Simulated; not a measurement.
# KLuS2: from bands to localised orbitals

Where do the localised orbitals of KLuS2 sit, how far are they spread, and how do the settings change that? The runs, in order: PBE, anion s p, 6×6×6; PBE, anion s p, 4×4×4; PBE, anion s p, 8×8×8; PBE, anion p, 6×6×6; PBE, metal d and anion p, 6×6×6; PBE, metal d and anion p, disentangled, 6×6×6; PBE, metal d, 6×6×6; r2SCAN, anion s p, 6×6×6; r2SCAN, metal d and anion p, disentangled, 6×6×6; r2SCAN, anion p, 6×6×6 (level, trial orbitals, Wannier mesh).

Computed with an electronic-structure code (plane waves, PAW, unless a step's input says otherwise).

3 further runs of the same task are left out: 3 that didn't finish.

## 1. The structure to begin with

It takes space group R-3m (No. 166, trigonal). Conventional cell: a = 3.951 Å, b = 3.951 Å, c = 21.899 Å, α = 90.00°, β = 90.00°, γ = 120.00°. K (site symmetry -3m) is surrounded by 6 S at 3.17 Å. Around Lu (site symmetry -3m) lie 6 S at 2.71 Å. Around S (site symmetry 3m) lie 3 Lu at 2.71 Å and 3 K at 3.17 Å.

Structure file:

```
K Lu S
1.0
     1.97571    1.14068    7.29952
    -1.97571    1.14068    7.29952
     0.00000   -2.28136    7.29952
K Lu S
1 1 2
Direct
  0.00000 0.00000 0.00000
  0.50000 0.50000 0.50000
  0.23310 0.23310 0.23310
  0.76690 0.76690 0.76690
```

The cell was relaxed beforehand with r2SCAN; those runs aren't shown. No run includes spin-orbit coupling, which matters for Lu.

## 2. PBE, anion s p, 6×6×6

Contents of input.yaml:

```yaml
crystal:
  lattice:
    - [1.9757148944, 1.1406795261, 7.2995236262]
    - [-1.9757148944, 1.1406795261, 7.2995236262]
    - [0.0, -2.2813590523, 7.2995236262]
  atoms:
    - { symbol: K, position: [0.0, 0.0, 0.0] }
    - { symbol: Lu, position: [0.5, 0.5, 0.5] }
    - { symbol: S, position: [0.2330958878, 0.2330958878, 0.2330958878] }
    - { symbol: S, position: [0.7669041122, 0.7669041122, 0.7669041122] }
kpoints:
  mp_grid: { grid: [6, 6, 6] }
  band_path:
    path:
      - [[0.0, 0.0, 0.0], [0.5, 0.5, 0.5], [0.8170536108665, 0.1829463891335, 0.5]]
      - [[0.5, -0.1829463891335, 0.1829463891335], [0.5, 1.126773455309e-16, 8.872198781458e-17], [0.0, 0.0, 0.0], [0.3414731945667, -0.3414731945667, -8.830350764631e-18]]
      - [[0.6585268054333, -1.068038013139e-16, 0.3414731945667], [0.5, -1.854557782739e-16, 0.5], [0.0, 0.0, 0.0]]
    npoints: 10
hamiltonian:
  xc: pbe
scf:
  occupations: { method: fixed }
  n_extra_bands: 6
output:
  forces: false
  stress: false
  eigenvalues: true
  wannier:
    kmesh: [6, 6, 6]
    projections: [{ species: S, l: s, shell: 3 }, { species: S, l: p, shell: 3 }]
    minimise: true
    write_hr: true
    conv_tol: 1.0e-08
    max_iter: 3000
```

On the command line:

```sh
> dft run input.yaml --threads 4 --pin off --max-ram 3686MiB --backend cpu --events-out ev --progress --plain --runs-dir out
```

What it wrote:

```text
Warning: RAYON_NUM_THREADS=4 ignored (pool sized by the plan → 4); use --threads N
basis.fft_grid_basis auto: the FFT boxes are laid along the combinations [[1, 0, -1], [0, 1, -1], [0, 0, 1]] of the cell's own vectors, 3.951, 3.951 and 7.648 Å long. The dense box has 27×27×54 points. Along the cell's own vectors, as sized, it would have 54×54×54, 4.00 times as many. Of the 12 symmetry operations that the crystal satisfies within crystal.symmetry.tolerance (time reversal apart; of a slab, those that keep its plane) the dense box along the cell's own vectors carries 12, and the one as laid loses 8 of those. basis.fft_grid_basis: typed keeps the cell's own vectors: state it where this run's energies or levels are differenced outside the engine with another run's, or held beside a run that keeps those vectors.
Lu: projections on atomic orbitals take those of the free atom [Kr 4d10] 4f14 5s2 5p6 5d1 6s2, of charge +0.00 (hamiltonian.pseudopotentials.projection_atoms); the dataset's partial waves leave at most 5.1e-5 of an orbital's norm unspanned inside its sphere
scf.n_extra_bands = 6 over 23 filled bands (N_el = 46.0): the run solves 29 bands
Engine: dft, aarch64-unknown-linux-gnu
Pseudopotentials: kind: paw
Pseudopotential: K, paw, valence charge 9, recommended cutoff 420 eV (normal), K.paw
Pseudopotential: Lu, paw, valence charge 25, recommended cutoff 420 eV (normal), Lu.paw
Pseudopotential: S, paw, valence charge 6, recommended cutoff 420 eV (normal), S.paw
Functional definition: PBE
  parameter kappa = 0.804
  parameter beta = 0.06672455060314922
  exchange = pbe_x(kappa = kappa, mu = beta*pi^2/3)
  correlation = pbe_c(beta = beta)
Crystal: 4 atoms, lattice volume = 98.704 Å³
Basis set: ecut = 420 eV, 1975 PW (Γ), FFT grids on a1−a3, a2−a3, a3
Bands: 29, of which v1, the nominal top of the filled ones, is band 23 counted from 1 (22 counted from 0)
Symmetry: 12 space group operations
Space group: R-3m (ITA 166), of the structure as read, at distance tolerance 4.6e-5 Å
k-points: 32 of 216
Non-local potential: K, projectors of the file, l = 0: 3, l = 1: 2, l = 2: 2
Non-local potential: Lu, projectors of the file, l = 0: 3, l = 1: 2, l = 2: 2, l = 3: 3
Non-local potential: S, projectors of the file, l = 0: 2, l = 1: 2, l = 2: 2
PAW form: soft (Blöchl's): semilocal exchange-correlation on the pseudo side does not see the compensation charge
PAW one-centre angular grid: K, 110 points (default); XC on 64 Gauss nodes
PAW one-centre angular grid: Lu, 590 points (default); XC on 64 Gauss nodes
PAW one-centre angular grid: S, 110 points (default); XC on 64 Gauss nodes
Initial density: superposition of atomic densities (neutral atoms: chi_scale 0, normalization atom), corrected by the library's trained network
Initial wavefunctions: pseudopotential atomic-orbital guess
Functional: x = pbe(κ = 0.804, μ = 0.2195149727645171), c = pbe(β = 0.06672455060314922)
SCF iter   1: F=—  HF=-18081.762955 eV  |F-HF|=—  |Δ(HF+E_count)|=         —  Δρ=6.74e-4  dr2=5.03e-4  ethr=1.77e-3  ⟨swp⟩=5.2  Hψ=3778  notcnv=0  defer=96
preconditioner: auto → Resta (q_TF=auto, 2.402 Å⁻¹)  ε∞=5.6  [insulator: Δε(μ)=2.300 eV  Ē_g=10.464 eV  n_scr=28 (ndim 8)  ℏωp=22.4 eV  f_vac=0.064  ε∞_Penn≈5.6]
SCF iter   2: F=—  HF=-18081.761654 eV  |F-HF|=—  |Δ(HF+E_count)|=   1.30e-3  Δρ=3.40e-4  dr2=1.28e-4  ethr=1.09e-6  ⟨swp⟩=3.3  Hψ=2814  notcnv=0  defer=125
SCF iter   3: F=—  HF=-18081.761693 eV  |F-HF|=—  |Δ(HF+E_count)|=   3.85e-5  Δρ=1.64e-4  dr2=2.24e-5  ethr=2.78e-7  ⟨swp⟩=2.4  Hψ=1941  notcnv=0  defer=124
SCF iter   4: F=—  HF=-18081.761697 eV  |F-HF|=—  |Δ(HF+E_count)|=   4.41e-6  Δρ=6.98e-5  dr2=5.42e-6  ethr=4.87e-8  ⟨swp⟩=3.0  Hψ=1835  notcnv=0  defer=114
SCF iter   5: F=—  HF=-18081.761696 eV  |F-HF|=—  |Δ(HF+E_count)|=   1.17e-6  Δρ=3.44e-5  dr2=1.47e-6  ethr=1.18e-8  ⟨swp⟩=3.1  Hψ=2180  notcnv=0  defer=115
SCF iter   6: F=—  HF=-18081.761696 eV  |F-HF|=—  |Δ(HF+E_count)|=   6.14e-7  Δρ=1.01e-5  dr2=1.34e-7  ethr=3.20e-9  ⟨swp⟩=2.6  Hψ=1555  notcnv=0  defer=116
SCF iter   7: F=-18081.761696 eV  HF=-18081.761696 eV  |F-HF|=1.30e-8  |Δ(HF+E_count)|=   8.36e-8  Δρ=3.12e-6  dr2=1.21e-8  ethr=2.17e-10  ⟨swp⟩=12.3  Hψ=5994  notcnv=0
SCF 1 converged in 7 iterations: F = -18081.761696 eV  dr2 = 1.21e-8
NSCF: frozen V_eff on 73 k-points
NSCF: frozen V_eff on 35 k-points
the Wannier pass solved 35 of the 216 points of its mesh, and has the states at the others by symmetry: states obtained by the crystal's operations at points that were solved too leave a residual of 4.60e-13 eV (read by the count's bands and the next), within 8.33e-6 eV
SCF converged after 7 iterations
Free energy (F): -18081.761696 eV
Harris-Foulkes:  -18081.761696 eV  (|F-HF|=1.30e-8)
Internal energy: -18081.761696 eV  (E = F + TS)
E sigma→0 (E₀):  -18081.761696 eV
Fermi energy:    7.033147 eV
--- Per-component energies (eV) ---
  E_band       = -190.999185
  E_kinetic    = 888.730726
  E_local      = -9573.317400  (includes V_loc(G=0)·N_el)
  E_nonlocal   = 645.039280
  E_hartree    = 4067.423513
  E_xc         = -550.385052
  E_vxc        = -601.719525  (∫ρ·V_xc dr)
  E_paw        = -9356.025851  (= ΣΔE_a)
  E_vpaw       = 315.421037  (= ΣTr[D̂ρ^β])
  E_aug_tail   = 0.000033  (compensation charges beyond the density's cutoff)
  E_ewald      = -4203.226945
  E_smearing   = -0.000000  (= −TS)
  E_closure    = -0.000000  (closes the sum)
  Σ components = -18081.761696   (vs F -18081.761696, Δ=0.00e0)
--- Band table (eV; the first three rows and the last of 32) ---
  k-point 0: bands = ["-47.9381", "-22.0767", "-18.6835", "-18.5732", "-18.5732", "-5.7717", "-5.5005", "-5.5005", "-4.7496", "-3.5321", "3.2871", "3.2871", "3.3012", "3.3280", "3.3467", "3.3467", "3.3778", "3.6930", "5.3076", "5.3076", "6.7076", "7.0331", "7.0331", "10.6313", "10.7680", "10.7680", "10.8114", "12.6135", "12.7967"]
  k-point 1: bands = ["-47.9374", "-22.0699", "-18.6767", "-18.6060", "-18.5803", "-5.7244", "-5.6172", "-5.5177", "-4.5016", "-3.6070", "3.2819", "3.2957", "3.3105", "3.3267", "3.3310", "3.3457", "3.3642", "4.0000", "4.9774", "5.3964", "5.9458", "6.7017", "6.7314", "10.4340", "11.1084", "11.3358", "11.7596", "12.3994", "12.9453"]
  k-point 2: bands = ["-47.9358", "-22.0561", "-18.6726", "-18.6610", "-18.5945", "-5.8084", "-5.6087", "-5.5518", "-4.0563", "-3.7226", "3.2884", "3.3010", "3.3085", "3.3326", "3.3423", "3.3446", "3.3496", "4.0822", "4.6340", "5.1344", "5.5215", "6.2446", "6.3064", "9.9519", "12.0578", "12.1359", "12.2616", "12.8334", "13.5654"]
  k-point 31: bands = ["-47.9381", "-22.0768", "-18.6833", "-18.5732", "-18.5732", "-5.8792", "-5.5005", "-5.5005", "-4.3571", "-3.8530", "3.2791", "3.2863", "3.2863", "3.3277", "3.3466", "3.3466", "3.3778", "4.1511", "5.3531", "5.3531", "5.8765", "6.9275", "6.9275", "10.8144", "10.8373", "10.8373", "11.7835", "12.5442", "13.2782"]
Wannier search: line search 1 of at most 3000: gauge-dependent spread (as the search counts it) 3.7276363 Å², largest recent change 4.2e-1 Å² and fall left 4.6e-2 Å² against conv_tol 1.0e-8 Å², 0 stops escaped
```

Wall time 5.1 s (4 threads of Arm Neoverse V1, shared host); peak memory 0.49 GiB.

wannier.win, as written (k points left out):

```
! dft wannier90 interface
! projections by site (counted from 0) and shell: 2 3S, 3 3S, 2 3P, 3 3P
! states of the run's bands (counted from 1): 9-10, 18-23
! their least projectability: 0.8005
num_bands = 8
num_wann  = 8
num_iter  = 2000
conv_tol = 1e-8
conv_window = 5
guiding_centres = true
write_hr = true

begin unit_cell_cart
Ang
  1.975714894408262  1.1406795261118963  7.299523626202604
  -1.975714894408262  1.1406795261118963  7.299523626202604
  0.0  -2.2813590522737934  7.299523626194791
end unit_cell_cart

begin atoms_frac
K  0.0  0.0  0.0
Lu  0.5  0.5  0.5
S  0.2330958878  0.2330958878  0.2330958878
S  0.7669041122  0.7669041122  0.7669041122
end atoms_frac

mp_grid = 6 6 6
```

wannier.win names the bands that the functions span: 9-10, 18-23 (counted from 1; 23 are filled).

The head of wannier.spreads.toml:

```toml
omega_i_ang2 = 13.976662555821008
omega_d_ang2 = 0.005990574556303022
omega_od_ang2 = 1.7806258240734982
omega_total_ang2 = 15.76327895445081
least_projectability = 0.8005462322928133
b_vectors_match_mmn = true
n_iter = 31
converged = true
rejected_fitted_steps = 1
```

The functions (centres in Å, on-site energies from the top of the filled bands):

| n | x | y | z | spread (Å²) | on-site (eV) | nearest atoms | distance (Å) |
| --- | --- | --- | --- | --- | --- | --- | --- |
| 1 | 0.000 | 0.000 | 5.627 | 1.937 | -4.634 | S3 | 0.52 |
| 2 | 0.000 | 0.000 | 16.272 | 1.937 | -4.634 | S4 | 0.52 |
| 3 | -0.438 | -0.253 | 4.819 | 1.982 | -3.815 | S3 | 0.58 |
| 4 | 0.438 | -0.253 | 4.819 | 1.982 | -3.815 | S3 | 0.58 |
| 5 | 0.000 | 0.506 | 4.819 | 1.982 | -3.815 | S3 | 0.58 |
| 6 | -0.438 | 0.253 | 17.080 | 1.982 | -3.815 | S4 | 0.58 |
| 7 | 0.438 | 0.253 | 17.080 | 1.982 | -3.815 | S4 | 0.58 |
| 8 | 0.000 | -0.506 | 17.080 | 1.982 | -3.815 | S4 | 0.58 |

The largest hoppings ⟨m, 0|H|n, R⟩, one of each Hermitian pair (signs follow the phases of the functions):

| m | n | R | distance (Å) | t (eV) |
| --- | --- | --- | --- | --- |
| 2 | 6 | 0 0 0 | 0.95 | -2.480 |
| 1 | 3 | 0 0 0 | 0.95 | 2.480 |
| 2 | 8 | 0 0 0 | 0.95 | 2.480 |
| 1 | 5 | 0 0 0 | 0.95 | -2.480 |
| 1 | 4 | 0 0 0 | 0.95 | -2.480 |
| 2 | 7 | 0 0 0 | 0.95 | -2.480 |
| 6 | 8 | 0 0 0 | 0.88 | 2.067 |
| 3 | 5 | 0 0 0 | 0.88 | 2.067 |

Interpolated bands at the corners of the path, eV from the top of the filled bands:

| point | e1 | e2 | e3 | e4 | e5 | e6 | e7 | e8 |
| --- | --- | --- | --- | --- | --- | --- | --- | --- |
| Γ | -11.78 | -10.57 | -3.34 | -1.73 | -1.73 | -0.33 | 0.00 | 0.00 |
| T | -11.39 | -10.89 | -2.88 | -1.68 | -1.68 | -1.16 | -0.11 | -0.11 |
| H_2 | -10.79 | -10.79 | -2.85 | -2.54 | -2.33 | -1.43 | -1.37 | -1.33 |
| H_0 | -10.79 | -10.79 | -2.85 | -2.54 | -2.33 | -1.43 | -1.37 | -1.33 |
| L | -10.87 | -10.80 | -3.43 | -2.43 | -1.54 | -1.50 | -1.25 | -0.93 |
| Γ | -11.78 | -10.57 | -3.34 | -1.73 | -1.73 | -0.33 | 0.00 | 0.00 |
| S_0 | -10.80 | -10.78 | -2.84 | -2.52 | -2.35 | -1.41 | -1.39 | -1.35 |
| S_2 | -10.80 | -10.78 | -2.84 | -2.52 | -2.35 | -1.41 | -1.39 | -1.35 |
| F | -11.03 | -10.65 | -3.63 | -2.30 | -1.63 | -1.57 | -0.90 | -0.84 |
| Γ | -11.78 | -10.57 | -3.34 | -1.73 | -1.73 | -0.33 | 0.00 | 0.00 |

Along the path each interpolated band stays within 0.00, 0.00, 0.02, 0.01, 0.02, 0.02, 0.01, 0.01 eV of the nearest computed level, from the lowest band up.

## 3. PBE, anion s p, 4×4×4

Edit input.yaml of step 2 so:

```diff
@@ -28,3 +28,3 @@
   wannier:
-    kmesh: [6, 6, 6]
+    kmesh: [4, 4, 4]
     projections: [{ species: S, l: s, shell: 3 }, { species: S, l: p, shell: 3 }]
```

On the command line:

```sh
> dft run input.yaml --threads 4 --pin off --max-ram 3686MiB --backend cpu --events-out ev --progress --plain --runs-dir out
```

What it wrote, shortened:

```text
Warning: RAYON_NUM_THREADS=4 ignored (pool sized by the plan → 4); use --threads N
[...]
Lu: projections on atomic orbitals take those of the free atom [Kr 4d10] 4f14 5s2 5p6 5d1 6s2, of charge +0.00 (hamiltonian.pseudopotentials.projection_atoms); the dataset's partial waves leave at most 5.1e-5 of an orbital's norm unspanned inside its sphere
scf.n_extra_bands = 6 over 23 filled bands (N_el = 46.0): the run solves 29 bands
[...]
[... 1 set-up line as earlier in the session ...]
[...]
SCF converged after 7 iterations
Free energy (F): -18081.761696 eV
[...]
E sigma→0 (E₀):  -18081.761696 eV
Fermi energy:    7.033147 eV
[...]
--- Band table (eV; the first three rows and the last of 32) ---
[...]
Wannier search: line search 1 of at most 3000: gauge-dependent spread (as the search counts it) 3.6093070 Å², largest recent change 3.6e-1 Å² and fall left 1.6e-1 Å² against conv_tol 1.0e-8 Å², 0 stops escaped
```

Run time: 3.7 s. Hardware: 4 threads of Arm Neoverse V1, shared host; peak memory 0.42 GiB.

wannier.win names the bands that the functions span: 9-10, 18-23 (counted from 1; 23 are filled).

The head of wannier.spreads.toml:

```toml
omega_i_ang2 = 12.72132654014348
omega_d_ang2 = 0.006171043237290293
omega_od_ang2 = 1.7788614300663785
omega_total_ang2 = 14.506359013447149
least_projectability = 0.8005462323073198
b_vectors_match_mmn = true
n_iter = 30
converged = true
rejected_fitted_steps = 0
```

The functions (centres in Å, on-site energies from the top of the filled bands):

| n | x | y | z | spread (Å²) | on-site (eV) | nearest atoms | distance (Å) |
| --- | --- | --- | --- | --- | --- | --- | --- |
| 1 | 0.000 | 0.000 | 5.633 | 1.825 | -4.692 | S3 | 0.53 |
| 2 | 0.000 | 0.000 | 16.266 | 1.825 | -4.692 | S4 | 0.53 |
| 3 | 0.439 | -0.253 | 4.821 | 1.810 | -3.794 | S3 | 0.58 |
| 4 | -0.439 | -0.253 | 4.821 | 1.810 | -3.794 | S3 | 0.58 |
| 5 | 0.000 | 0.507 | 4.821 | 1.810 | -3.794 | S3 | 0.58 |
| 6 | -0.439 | 0.253 | 17.077 | 1.810 | -3.794 | S4 | 0.58 |
| 7 | 0.439 | 0.253 | 17.077 | 1.810 | -3.794 | S4 | 0.58 |
| 8 | 0.000 | -0.507 | 17.077 | 1.810 | -3.794 | S4 | 0.58 |

Along the path each interpolated band stays within 0.01, 0.00, 0.07, 0.06, 0.07, 0.10, 0.05, 0.04 eV of the nearest computed level, from the lowest band up.

## 4. PBE, anion s p, 8×8×8

Edit input.yaml of step 3 so:

```diff
@@ -28,3 +28,3 @@
   wannier:
-    kmesh: [4, 4, 4]
+    kmesh: [8, 8, 8]
     projections: [{ species: S, l: s, shell: 3 }, { species: S, l: p, shell: 3 }]
```

On the command line:

```sh
> dft run input.yaml --threads 4 --pin off --max-ram 3686MiB --backend cpu --events-out ev --progress --plain --runs-dir out
```

What it wrote, shortened:

```text
Warning: RAYON_NUM_THREADS=4 ignored (pool sized by the plan → 4); use --threads N
[...]
Lu: projections on atomic orbitals take those of the free atom [Kr 4d10] 4f14 5s2 5p6 5d1 6s2, of charge +0.00 (hamiltonian.pseudopotentials.projection_atoms); the dataset's partial waves leave at most 5.1e-5 of an orbital's norm unspanned inside its sphere
scf.n_extra_bands = 6 over 23 filled bands (N_el = 46.0): the run solves 29 bands
[...]
[... 1 set-up line as earlier in the session ...]
[...]
SCF converged after 7 iterations
Free energy (F): -18081.761696 eV
[...]
E sigma→0 (E₀):  -18081.761696 eV
Fermi energy:    7.033147 eV
[...]
--- Band table (eV; the first three rows and the last of 32) ---
[...]
Wannier search: line search 1 of at most 3000: gauge-dependent spread (as the search counts it) 3.7813291 Å², largest recent change 4.3e-1 Å² and fall left 2.2e-2 Å² against conv_tol 1.0e-8 Å², 0 stops escaped
```

Wall time 7.6 s (4 threads of Arm Neoverse V1, shared host); peak memory 0.75 GiB.

wannier.win names the bands that the functions span: 9-10, 18-23 (counted from 1; 23 are filled).

The head of wannier.spreads.toml:

```toml
omega_i_ang2 = 14.61563624200187
omega_d_ang2 = 0.005919268043871213
omega_od_ang2 = 1.7730211770309787
omega_total_ang2 = 16.394576687076718
least_projectability = 0.8005462323123366
b_vectors_match_mmn = true
n_iter = 31
converged = true
rejected_fitted_steps = 0
```

The functions (centres in Å, on-site energies from the top of the filled bands):

| n | x | y | z | spread (Å²) | on-site (eV) | nearest atoms | distance (Å) |
| --- | --- | --- | --- | --- | --- | --- | --- |
| 1 | 0.000 | 0.000 | 5.625 | 1.985 | -4.611 | S3 | 0.52 |
| 2 | 0.000 | 0.000 | 16.274 | 1.985 | -4.611 | S4 | 0.52 |
| 3 | -0.438 | -0.253 | 4.818 | 2.071 | -3.822 | S3 | 0.58 |
| 4 | 0.438 | -0.253 | 4.818 | 2.071 | -3.822 | S3 | 0.58 |
| 5 | 0.000 | 0.506 | 4.818 | 2.071 | -3.822 | S3 | 0.58 |
| 6 | -0.438 | 0.253 | 17.081 | 2.071 | -3.822 | S4 | 0.58 |
| 7 | 0.438 | 0.253 | 17.081 | 2.071 | -3.822 | S4 | 0.58 |
| 8 | 0.000 | -0.506 | 17.081 | 2.071 | -3.822 | S4 | 0.58 |

Along the path each interpolated band stays within 0.00, 0.00, 0.02, 0.00, 0.00, 0.01, 0.01, 0.00 eV of the nearest computed level, from the lowest band up.

[end of part 1 of 4]
